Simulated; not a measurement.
**La2Pd3Ge5 (Ibam): from the first guess to the electronic structure**

What volume does La2Pd3Ge5 (Ibam) take, and is it a metal or an insulator at this level? The pressure is brought towards zero step by step, and the electronic structure follows.

Method: DFT PBE, scalar-relativistic, plane waves, PAW.

**Measured values to compare with.**

From “Magnetic order in Pr2Pd3Ge5 and possible heavy fermion behavior in Pr2Rh3Ge5”, 2008, arxiv:0808.2896, for a powder of La2Pd3Ge5: lattice constant a 10.186 Å; lattice constant c 6.182 Å.

The results are compared with them further down.

## Step 1: Starting point

Symmetry: Ibam, No. 72, orthorhombic system. Conventional cell: a = 10.186 Å, b = 12.223 Å, c = 6.182 Å, α = 90.00°, β = 90.00°, γ = 90.00°. Around La (site symmetry m) lie 10 Ge at 3.08 to 3.35 Å and 7 Pd at 3.23 to 3.55 Å. Ge (site symmetry 222) has 4 Pd at 2.56 Å as nearest neighbours. Around Ge (site symmetry 2) lie 3 Pd at 2.51 to 2.76 Å and 2 Ge at 2.68 Å. Ge (site symmetry m) has 3 Pd at 2.45 to 2.54 Å and 2 Ge at 2.68 Å as nearest neighbours. Around Pd (site symmetry m) lie 5 Ge at 2.45 to 2.56 Å. Around Pd (site symmetry 222) lie 6 Ge at 2.54 to 2.76 Å.

Structure file:

```cif
data_structure
_symmetry_space_group_name_H-M 'Ibam'
_symmetry_Int_Tables_number 72
_cell_length_a 10.1860
_cell_length_b 12.2230
_cell_length_c 6.1820
_cell_angle_alpha 90.000
_cell_angle_beta 90.000
_cell_angle_gamma 90.000
_cell_volume 769.68
loop_
_atom_site_label
_atom_site_type_symbol
_atom_site_symmetry_multiplicity
_atom_site_Wyckoff_symbol
_atom_site_fract_x
_atom_site_fract_y
_atom_site_fract_z
_atom_site_occupancy
La1 La 8 j 0.76834 0.13208 0.50000 1
Ge1 Ge 4 a 0.00000 0.00000 0.25000 1
Ge2 Ge 8 g 0.50000 0.22567 0.75000 1
Ge3 Ge 8 j 0.34456 0.89863 0.00000 1
Pd1 Pd 8 j 0.39158 0.36005 0.00000 1
Pd2 Pd 4 b 0.50000 0.00000 0.75000 1
```

## Step 2: Full relaxation

File input.yaml:

```yaml
crystal:
  lattice:
    - [-5.093, 6.1115, 3.091]
    - [5.093, -6.1115, 3.091]
    - [5.093, 6.1115, -3.091]
  atoms:
    - { symbol: La, position: [0.13208196, 0.76833912, 0.90042108] }
    - { symbol: La, position: [0.86791804, 0.23166088, 0.09957892] }
    - { symbol: La, position: [0.36791804, 0.26833912, 0.63625716] }
    - { symbol: La, position: [0.63208196, 0.73166088, 0.36374284] }
    - { symbol: Ge, position: [0.75, 0.75, 0.0] }
    - { symbol: Ge, position: [0.25, 0.25, 0.0] }
    - { symbol: Ge, position: [0.47566638, 0.75, 0.72566638] }
    - { symbol: Ge, position: [0.02433362, 0.75, 0.27433362] }
    - { symbol: Ge, position: [0.52433362, 0.25, 0.27433362] }
    - { symbol: Ge, position: [0.97566638, 0.25, 0.72566638] }
    - { symbol: Ge, position: [0.39863376, 0.8445596, 0.24319337] }
    - { symbol: Ge, position: [0.89863376, 0.65544039, 0.55407416] }
    - { symbol: Ge, position: [0.10136623, 0.34455961, 0.44592584] }
    - { symbol: Ge, position: [0.60136624, 0.15544039, 0.75680663] }
    - { symbol: Pd, position: [0.86004809, 0.89157568, 0.75162377] }
    - { symbol: Pd, position: [0.25, 0.75, 0.5] }
    - { symbol: Pd, position: [0.36004809, 0.60842432, 0.96847241] }
    - { symbol: Pd, position: [0.63995191, 0.39157568, 0.03152759] }
    - { symbol: Pd, position: [0.13995191, 0.10842432, 0.24837623] }
    - { symbol: Pd, position: [0.75, 0.25, 0.5] }
basis:
  ecutwfc: 420
  ecutrho_ratio: 4
kpoints:
  mp_grid: { grid: [6, 6, 6] }
hamiltonian:
  xc: pbe
scf:
  occupations: { method: gaussian, width: 0.05 }
output:
  forces: true
  stress: true
  eigenvalues: true
relax:
  f_tol: 0.01
  max_steps: 60
  cell: { stress_tol: 0.04 }
```

Command:

```bash
dft run input.yaml --threads 4 --pin off --max-ram 10240MiB --backend cpu --events-out ev --progress --plain --runs-dir out
```

Output:

```text
Warning: RAYON_NUM_THREADS=4 ignored (pool sized by the plan → 4); use --threads N
Engine: dft, x86_64-unknown-linux-gnu
Pseudopotentials: kind: paw
Pseudopotential: La, paw, valence charge 11, recommended cutoff 420 eV (normal), La.paw
Pseudopotential: Ge, paw, valence charge 14, recommended cutoff 420 eV (normal), Ge.paw
Pseudopotential: Pd, paw, valence charge 18, recommended cutoff 420 eV (normal), Pd.paw
Functional definition: PBE
  parameter kappa = 0.804
  parameter beta = 0.06672455060314922
  exchange = pbe_x(kappa = kappa, mu = beta*pi^2/3)
  correlation = pbe_c(beta = beta)
Crystal: 20 atoms, lattice volume = 384.840 Å³
Basis set: ecut = 420 eV, 7531 PW (Γ), exchange–correlation on 120×120×120 points (8 copies of the dense FFT grid, shifted against one another)
Bands: 176, of which v1, the nominal top of the filled ones, is band 146 counted from 1 (145 counted from 0)
Symmetry: 8 space group operations
Space group: Ibam (ITA 72), of the structure as read, at distance tolerance 7.3e-5 Å
k-points: 46 of 216
Non-local potential: La, projectors of the file, l = 0: 3, l = 1: 2, l = 2: 2, l = 3: 3
Non-local potential: Ge, projectors of the file, l = 0: 2, l = 1: 2, l = 2: 3, l = 3: 1
Non-local potential: Pd, projectors of the file, l = 0: 2, l = 1: 2, l = 2: 2, l = 3: 1
PAW form: soft (Blöchl's): semilocal exchange-correlation on the pseudo side does not see the compensation charge
PAW one-centre angular grid: La, 590 points (default); XC on 64 Gauss nodes
PAW one-centre angular grid: Ge, 590 points (default); XC on 64 Gauss nodes
PAW one-centre angular grid: Pd, 590 points (default); XC on 64 Gauss nodes
Initial density: superposition of atomic densities (neutral atoms: chi_scale 0, normalization atom), corrected by the library's trained network
Initial wavefunctions: pseudopotential atomic-orbital guess
Functional: x = pbe(κ = 0.804, μ = 0.2195149727645171), c = pbe(β = 0.06672455060314922)
SCF iter   1: F=—  HF=-109803.031616 eV  |F-HF|=—  |Δ(HF+E_count)|=         —  Δρ=3.82e-3  dr2=8.17e-2  ethr=1.77e-3  ⟨swp⟩=6.0  Hψ=28418  notcnv=0  defer=5
preconditioner: auto → Kerker (q_TF=auto, 2.606 Å⁻¹)  [metal: Δε(μ)=0.004 eV  Ē_g=15.813 eV  σ=0.050 eV  W_gap=0.04  n_scr=114 (ndim 8)  ℏωp=29.1 eV  f_vac=0.000  D(μ)=7.46/eV (n_scr^D=44)]
SCF iter   2: F=—  HF=-109803.026890 eV  |F-HF|=—  |Δ(HF+E_count)|=   4.73e-3  Δρ=2.16e-3  dr2=2.47e-2  ethr=2.80e-5  ⟨swp⟩=2.0  Hψ=15479  notcnv=0  defer=40
SCF iter   3: F=—  HF=-109803.024984 eV  |F-HF|=—  |Δ(HF+E_count)|=   1.91e-3  Δρ=1.35e-3  dr2=1.54e-2  ethr=8.46e-6  ⟨swp⟩=2.9  Hψ=12817  notcnv=0  defer=40
SCF iter   4: F=—  HF=-109803.023165 eV  |F-HF|=—  |Δ(HF+E_count)|=   1.82e-3  Δρ=3.64e-4  dr2=4.49e-4  ethr=5.26e-6  ⟨swp⟩=2.0  Hψ=9002  notcnv=0  defer=40
SCF iter   5: F=—  HF=-109803.023147 eV  |F-HF|=—  |Δ(HF+E_count)|=   1.84e-5  Δρ=9.73e-5  dr2=6.83e-5  ethr=1.54e-7  ⟨swp⟩=2.0  Hψ=13751  notcnv=0  defer=40
SCF iter   6: F=—  HF=-109803.023276 eV  |F-HF|=—  |Δ(HF+E_count)|=   1.29e-4  Δρ=4.23e-5  dr2=1.24e-5  ethr=2.34e-8  ⟨swp⟩=2.0  Hψ=12577  notcnv=0  defer=62
SCF iter   7: F=—  HF=-109803.023273 eV  |F-HF|=—  |Δ(HF+E_count)|=   3.35e-6  Δρ=1.79e-5  dr2=1.80e-6  ethr=4.26e-9  ⟨swp⟩=2.0  Hψ=12487  notcnv=0  defer=64
SCF iter   8: F=—  HF=-109803.023272 eV  |F-HF|=—  |Δ(HF+E_count)|=   2.62e-7  Δρ=4.50e-6  dr2=1.26e-7  ethr=6.15e-10  ⟨swp⟩=2.0  Hψ=13447  notcnv=0  defer=64
SCF iter   9: F=-109803.023272 eV  HF=-109803.023272 eV  |F-HF|=1.86e-8  |Δ(HF+E_count)|=   1.46e-9  Δρ=2.09e-6  dr2=2.44e-8  ethr=3.42e-11  ⟨swp⟩=9.0  Hψ=36654  notcnv=0
SCF 1 converged in 9 iterations: F = -109803.023272 eV  dr2 = 2.44e-8
relax step   1: F+E_penalty+E_count = -109803.02327236 eV  Δ(F+E_penalty+E_count) = +0.000e0 eV  max|allowed force component| = 3.821e-1 eV/Å  Δτ_max = 0.0000 Å  P = +3.903 GPa  Ω = 384.840 Å³  (9 SCF iters, dr2 threshold 1.00e-7 eV, accepted)
[... 16 lines left out ...]
relax step   2: F+E_penalty+E_count = -109803.19562276 eV  Δ(F+E_penalty+E_count) = -1.724e-1 eV  max|allowed force component| = 5.336e-2 eV/Å  Δτ_max = 0.0708 Å  P = -1.581 GPa  Ω = 405.790 Å³  energy of the carried Pulay correction = -4.910e-3 eV  (9 SCF iters, dr2 threshold 2.00e-6 eV, accepted)
[... 13 lines left out ...]
relax step   3: F+E_penalty+E_count = -109803.23520303 eV  Δ(F+E_penalty+E_count) = -3.958e-2 eV  max|allowed force component| = 3.082e-2 eV/Å  Δτ_max = 0.0087 Å  P = -0.162 GPa  Ω = 399.607 Å³  energy of the carried Pulay correction = -3.488e-3 eV  (8 SCF iters, dr2 threshold 2.00e-6 eV, accepted)
[... 13 lines left out ...]
relax step   4: F+E_penalty+E_count = -109803.23615796 eV  Δ(F+E_penalty+E_count) = -9.549e-4 eV  max|allowed force component| = 7.413e-3 eV/Å  Δτ_max = 0.0041 Å  P = +0.012 GPa  Ω = 398.857 Å³  energy of the carried Pulay correction = -3.315e-3 eV  (8 SCF iters, dr2 threshold 8.66e-8 eV, accepted)
[... 12 lines left out ...]
relax step   5: F+E_penalty+E_count = -109803.23920162 eV  Δ(F+E_penalty+E_count) = -3.044e-3 eV  max|allowed force component| = 7.393e-3 eV/Å  Δτ_max = 0.0000 Å  P = +0.007 GPa  Ω = 398.857 Å³  stress off target by 1.83e-2 GPa  SCF on the basis re-selected at this cell (its energy is not comparable with the rows above)  (8 SCF iters)
basis re-selected at this cell: Δ(F+E_penalty+E_count) = -3.044e-3 eV, ΔP = -0.004 GPa vs the last step (what re-selecting the basis moved, of the pressure what is left beyond the Pulay correction that the steps carried, after the strain that the cell walked since its last selection, with what the two solves' SCF thresholds leave and, on support functions, any second-order correction that the steps lacked; it is no measure of the basis error at this ecutwfc). This SCF's stress stands 1.83e-2 GPa from its target on what of the cell is left free (relax.cell.stress_tol is 4.00e-2 GPa) and its largest allowed force component is 7.39e-3 eV/Å (relax.f_tol is 1.00e-2 eV/Å): within both
SCF converged after 8 iterations
Free energy (F): -109803.239202 eV
Harris-Foulkes:  -109803.239202 eV  (|F-HF|=4.37e-11)
Internal energy: -109803.229166 eV  (E = F + TS)
E sigma→0 (E₀):  -109803.234184 eV
Entropy (-TS):   -0.010036 eV (-0.502 meV/atom)
Fermi energy:    13.995746 eV
--- Per-component energies (eV) ---
  E_band       = -2331.956520
  E_kinetic    = 4967.453308
  E_local      = -39198.280198  (includes V_loc(G=0)·N_el)
  E_nonlocal   = 5857.892053
  E_hartree    = 16955.155449
  E_xc         = -2333.631903
  E_vxc        = -2518.029648  (∫ρ·V_xc dr)
  E_paw        = -64361.063708  (= ΣΔE_a)
  E_vpaw       = -5351.306650  (= ΣTr[D̂ρ^β])
  E_aug_tail   = 0.004278  (compensation charges beyond the density's cutoff)
  E_ewald      = -31690.758445
  E_smearing   = -0.010036  (= −TS)
  E_closure    = 0.000000  (closes the sum)
  Σ components = -109803.239202   (vs F -109803.239202, Δ=0.00e0)
--- Forces (eV/Å), atoms counted from 1 ---
  atom   1  La    -0.00082732    -0.00481643    -0.00000000
  atom   2  La     0.00082732     0.00481643     0.00000000
  atom   3  La    -0.00082732     0.00481643    -0.00000000
  atom   4  La     0.00082732    -0.00481643     0.00000000
  atom   5  Ge     0.00000000    -0.00000000     0.00000000
  atom   6  Ge    -0.00000000     0.00000000    -0.00000000
  atom   7  Ge     0.00000000    -0.00342565    -0.00000000
  atom   8  Ge    -0.00000000     0.00342565    -0.00000000
  atom   9  Ge    -0.00000000     0.00342565     0.00000000
  atom  10  Ge     0.00000000    -0.00342565     0.00000000
  atom  11  Ge    -0.00586490    -0.00739312    -0.00000000
  atom  12  Ge     0.00586490    -0.00739312     0.00000000
  atom  13  Ge    -0.00586490     0.00739312    -0.00000000
  atom  14  Ge     0.00586490     0.00739312     0.00000000
  atom  15  Pd    -0.00649726     0.00340146    -0.00000000
  atom  16  Pd    -0.00000000    -0.00000000    -0.00000000
  atom  17  Pd     0.00649726     0.00340146     0.00000000
  atom  18  Pd    -0.00649726    -0.00340146    -0.00000000
  atom  19  Pd     0.00649726    -0.00340146     0.00000000
  atom  20  Pd     0.00000000     0.00000000     0.00000000
  max |Σ_I F_I| component: 5.20e-18 eV/Å
--- Stress (GPa, compression-positive) ---
       -0.000338       0.000000       0.000000
        0.000000       0.003930      -0.000000
        0.000000      -0.000000       0.018335
  P = ⅓ Tr σ = 0.0073 GPa (0.073 kbar)
--- Band table (eV; the first three rows and the last of 46) ---
  k-point 0: bands = ["-71.0782", "-71.0782", "-71.0781", "-71.0781", "-70.8390", "-70.8362", "-36.8540", "-36.8540", "-36.8532", "-36.8531", "-36.7995", "-36.7992", "-36.7970", "-36.7969", "-36.7842", "-36.7834", "-36.7831", "-36.7827", "-36.6035", "-36.6006", "-36.5989", "-36.5962", "-36.5522", "-36.5026", "-18.7282", "-18.7189", "-18.7147", "-18.7074", "-10.6864", "-10.6850", "-10.6832", "-10.6822", "-10.6813", "-10.6809", "-10.6433", "-10.6422", "-10.6355", "-10.6344", "-10.6160", "-10.6141", "-10.6061", "-10.6054", "-10.6049", "-10.6043", "-10.5923", "-10.5898", "-10.5748", "-10.5743", "-10.5339", "-10.5339", "-10.5227", "-10.5225", "-10.5084", "-10.5075", "-10.5036", "-10.5014", "-10.4947", "-10.4946", "-10.4924", "-10.4922", "-10.4908", "-10.4885", "-10.4879", "-10.4853", "-10.4758", "-10.4739", "-10.4651", "-10.4639", "-10.4342", "-10.4330", "-10.4130", "-10.3983", "-10.3827", "-10.3788", "-10.3773", "-10.3773", "-10.3624", "-10.3494", "-2.6035", "-2.5945", "-2.5746", "-2.5679", "-2.5638", "-2.5270", "-2.5079", "-2.5004", "-2.5000", "-2.4718", "-2.3897", "-2.3755", "2.5782", "3.3740", "4.4825", "5.0220", "5.0788", "5.4815", "5.9952", "6.0205", "6.2358", "6.4257", "8.8352", "8.8730", "9.1007", "9.1465", "9.1678", "9.3285", "9.5349", "9.5743", "9.6122", "9.6283", "9.6655", "9.7683", "9.8527", "9.8620", "10.2909", "10.3247", "10.3310", "10.3480", "10.3616", "10.4177", "10.4975", "10.5292", "10.6282", "10.6291", "10.6549", "10.9091", "11.0774", "11.0790", "11.1117", "11.1898", "11.1915", "11.2920", "11.3251", "11.4618", "11.7358", "12.0472", "12.0759", "12.3883", "12.4317", "12.6083", "13.0167", "13.2442", "13.4215", "13.4574", "13.7673", "13.7909", "13.9785", "14.0582", "14.8382", "15.0588", "15.2884", "15.4001", "15.4170", "15.4436", "15.4631", "15.5857", "15.7311", "15.8198", "15.8277", "15.8600", "15.9092", "15.9250", "15.9255", "15.9298", "15.9394", "15.9445", "15.9520", "15.9799", "15.9807", "15.9952", "16.0029", "16.0234", "16.0279", "16.0700", "16.1001", "16.1044"]
[... 3 lines left out ...]
--- Relaxed structure (4 steps of the walk, 4 accepted, 1 SCFs on fresh bases) ---
  F+E_penalty+E_count = -109803.23920162 eV   max|allowed force component| = 7.393e-3 eV/Å   (the final SCF, on the basis selected at the relaxed cell)
  cell:  # Å, volume = 398.8574 Å³
    - [-5.153131846010028, 6.156991031292162, 3.1428086061206155]
    - [5.153131846010028, -6.156991031292162, 3.1428086061206155]
    - [5.153131846010028, 6.156991031292162, -3.1428086061206155]
  atoms:
    - { symbol: La, position: [0.12985124891859937, 0.7666028850108404, 0.8964541339294396] }
    - { symbol: La, position: [0.8701487510814006, 0.2333971149891596, 0.10354586607056016] }
    - { symbol: La, position: [0.37014875108140066, 0.2666028850108404, 0.6367516360922411] }
    - { symbol: La, position: [0.6298512489185993, 0.7333971149891596, 0.363248363907759] }
    - { symbol: Ge, position: [0.7499999999999999, 0.7499999999999999, 5.485937073606915e-19] }
    - { symbol: Ge, position: [0.24999999999999997, 0.25, 3.844191878730602e-18] }
    - { symbol: Ge, position: [0.47746222292892826, 0.7499999999999999, 0.7274622229289283] }
    - { symbol: Ge, position: [0.022537777071071685, 0.75, 0.27253777707107163] }
    - { symbol: Ge, position: [0.5225377770710716, 0.25, 0.27253777707107174] }
    - { symbol: Ge, position: [0.9774622229289283, 0.24999999999999994, 0.7274622229289284] }
    - { symbol: Ge, position: [0.39322632152886716, 0.8473790615026592, 0.24060538303152632] }
    - { symbol: Ge, position: [0.8932263215288669, 0.6526209384973408, 0.5458472600262079] }
    - { symbol: Ge, position: [0.10677367847113281, 0.3473790615026591, 0.4541527399737919] }
    - { symbol: Ge, position: [0.6067736784711328, 0.15262093849734074, 0.7593946169684738] }
    - { symbol: Pd, position: [0.8609994665361375, 0.8901231129648937, 0.7511225795010308] }
    - { symbol: Pd, position: [0.24999999999999992, 0.7499999999999999, 0.4999999999999999] }
    - { symbol: Pd, position: [0.36099946653613735, 0.6098768870351066, 0.9708763535712439] }
    - { symbol: Pd, position: [0.6390005334638625, 0.39012311296489344, 0.029123646428756034] }
    - { symbol: Pd, position: [0.13900053346386257, 0.10987688703510655, 0.2488774204989691] }
    - { symbol: Pd, position: [0.7500000000000001, 0.25, 0.5000000000000001] }
```

Run time: 16 min. Hardware: 4 threads of AMD EPYC, shared host; peak memory 3.2 GiB.

Step by step:

```tsv
step	energy from step 1 (meV/atom)	largest force component (eV/Å)	pressure (GPa)	volume (Å³/atom)
1	0.0	0.382	3.90	19.242
2	-8.6	0.053	-1.58	20.289
3	-10.6	0.031	-0.16	19.980
4	-10.6	0.007	0.01	19.943
5	-10.8	0.007	0.01	19.943
```

Step 1 is the start. Step 5 repeats the geometry before it on a plane-wave basis chosen anew for the final cell, which shifts the energy by -0.2 meV/atom.

Read off: volume 19.943 Å³/atom, pressure 0.01 GPa, metallic.

## Step 3: The cell, before and after

How the cell compares, before and after:

| cell as typed | before | after | change |
| --- | --- | --- | --- |
| a (Å) | 8.535 | 8.622 | +1.0 % |
| b (Å) | 8.535 | 8.622 | +1.0 % |
| c (Å) | 8.535 | 8.622 | +1.0 % |
| α (°) | 106.73 | 106.59 | -0.13° |
| β (°) | 88.54 | 88.86 | +0.32° |
| γ (°) | 137.53 | 137.25 | -0.29° |
| volume (Å³/atom) | 19.242 | 19.943 | +3.6 % |
| shortest distance (Å) | 2.451 | 2.480 | +1.2 % |
| space group | Ibam | Ibam | same |

[end of part 1 of 2]
